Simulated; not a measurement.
**CuHCl₂ (triplet): geometry optimisation**

Aim: relax a generated start of CuHCl₂ (triplet) and see which bonds hold.

Method: UKS PBE0/def2-TZVP; program: unnamed code, Gaussian basis.

## (1) The system as given

4 atoms, charge 0, spin multiplicity 3.

Atoms are counted from 1 here; the program's logs count them from 0.

Bond lengths: Cu1–Cl2 2.098 Å, Cu1–Cl3 2.098 Å, Cu1–H4 1.456 Å. Angles: Cl2–Cu1–Cl3 100.2°, Cl2–Cu1–H4 129.9°, Cl3–Cu1–H4 129.9°.

The start was built by rule and, where that kept it together, relaxed with GFN2-xTB. Sticks and bond lists go by distance. 

## (2) Relaxation

in.yaml

```yaml
crystal:
  periodic: [false, false, false]
  atoms:
    - {symbol: Cu, position_ang: [-0.342271, -0.599739, -0.065449]}
    - {symbol: Cl, position_ang: [1.719900, -0.234505, 0.066374]}
    - {symbol: Cl, position_ang: [-1.076257, 1.362319, 0.056704]}
    - {symbol: H, position_ang: [-1.060706, -1.858604, -0.202829]}
basis:
  gaussian: {orbitals: def2-TZVP}
magnetization: {spin_polarized: true, initial_magnetization: 2}
hamiltonian: {xc: pbe0}
relax: {f_tol: 0.004, max_steps: 80}
```

The run is started by

```bash
dft run in.yaml --threads 1 --pin off --events-out ev --progress --plain --max-ram 2176MiB
```

Output, shortened:

```text
Functional definition: PBE0
  name "PBE0"
  cite "Adamo & Barone, J. Chem. Phys. 110, 6158 (1999) doi:10.1063/1.478522"
  cite "Perdew, Burke & Ernzerhof, Phys. Rev. Lett. 77, 3865 (1996) doi:10.1103/PhysRevLett.77.3865"
  parent pbe
[...]
1019 factors; integrals over basis functions are off by at most 4.7e-4 eV
[...]
mean field -69687.43458395 eV, -2560.9659851205 hartree, gradient 2.0e-5 eV, S^2 2.007893; 5 other end points of the search recorded, 0 dependent functions left out
[...]
reference -69687.43461532 eV, -2560.9659862733 hartree; 33, 31 occupied and 92, 94 virtual orbitals, 1019 factors
relax step   1: F+E_penalty+E_count = -69687.43458395 eV  Δ(F+E_penalty+E_count) = +0.000e0 eV  max|allowed force component| = 1.021e0 eV/Å  Δτ_max = 0.0000 Å  (95 SCF iters, accepted)
[...]
relax step   5: F+E_penalty+E_count = -69687.64837581 eV  Δ(F+E_penalty+E_count) = -4.263e-3 eV  max|allowed force component| = 6.658e-3 eV/Å  Δτ_max = 0.0172 Å  (73 SCF iters, accepted)
[...]
relax step   6: F+E_penalty+E_count = -69687.64838550 eV  Δ(F+E_penalty+E_count) = -9.692e-6 eV  max|allowed force component| = 9.981e-4 eV/Å  Δτ_max = 0.0025 Å  (63 SCF iters, accepted)
1019 factors; integrals over basis functions are off by at most 4.6e-4 eV
[...]
mean field -69687.64838550 eV, -2560.9738421824 hartree, gradient 9.8e-6 eV, S^2 2.011845; 5 other end points of the search recorded, 0 dependent functions left out
[...]
reference -69687.64841712 eV, -2560.9738433445 hartree; 33, 31 occupied and 92, 94 virtual orbitals, 1019 factors
Total energy: -69687.64841712 eV, -2560.9738433445 hartree
Atom 0 at    -0.180210    -0.315770    -0.034460 Å, force    -0.000157    -0.000276    -0.000030 eV/Å
Atom 1 at     1.878748    -0.594458     0.045164 Å, force    -0.000312    -0.000301    -0.000040 eV/Å
Atom 2 at    -1.466877     1.316155     0.033594 Å, force    -0.000100    -0.000422    -0.000039 eV/Å
Atom 3 at    -0.990995    -1.736455    -0.189499 Å, force     0.000570     0.000998     0.000109 eV/Å
Dipole moment:    -0.115033    -0.201564    -0.021997 e Å
```

Wall time 1.8 min (1 thread of Arm Neoverse V1, shared host); peak memory 0.39 GiB.

Along the way:

```tsv
step	energy from step 1 (eV)	largest force component (eV/Å)
1	0.0000	1.0205
2	-0.0891	0.9856
3	-0.1727	0.6364
4	-0.2095	0.2421
5	-0.2138	0.0067
6	-0.2138	0.0010
```

Distances of close pairs at the start and the end, largest changes first:

```tsv
bond	before (Å)	after (Å)	change (Å)
Cu1–H4	1.456	1.643	+0.187
Cu1–Cl3	2.098	2.079	-0.019
Cu1–Cl2	2.098	2.079	-0.019
```

Mulliken charges at the end point, from the report:

```tsv
atom	value (e)
Cu1	0.42
Cl2	-0.22
Cl3	-0.22
H4	0.02
```

At the end: Bond lengths: Cu1–Cl2 2.079 Å, Cu1–Cl3 2.079 Å, Cu1–H4 1.643 Å. Angles: Cl2–Cu1–Cl3 135.8°, Cl2–Cu1–H4 112.1°, Cl3–Cu1–H4 112.1°.

## (3) What came out

| quantity | value |
| --- | --- |
| steps | 6 |
| energy gained | 0.214 eV |
| shift from the start (rms) | 0.331 Å |
| total energy | -69687.6484 eV |
| dipole moment | 1.12 D |
| ⟨S²⟩ | 2.012 |

What this shows: The bonds of the start are those of the end. Cu1–H4 went from 1.456 to 1.643 Å. No vibrations were run, so this is a stationary point, not a proven minimum, and this spin need not be the ground state's.
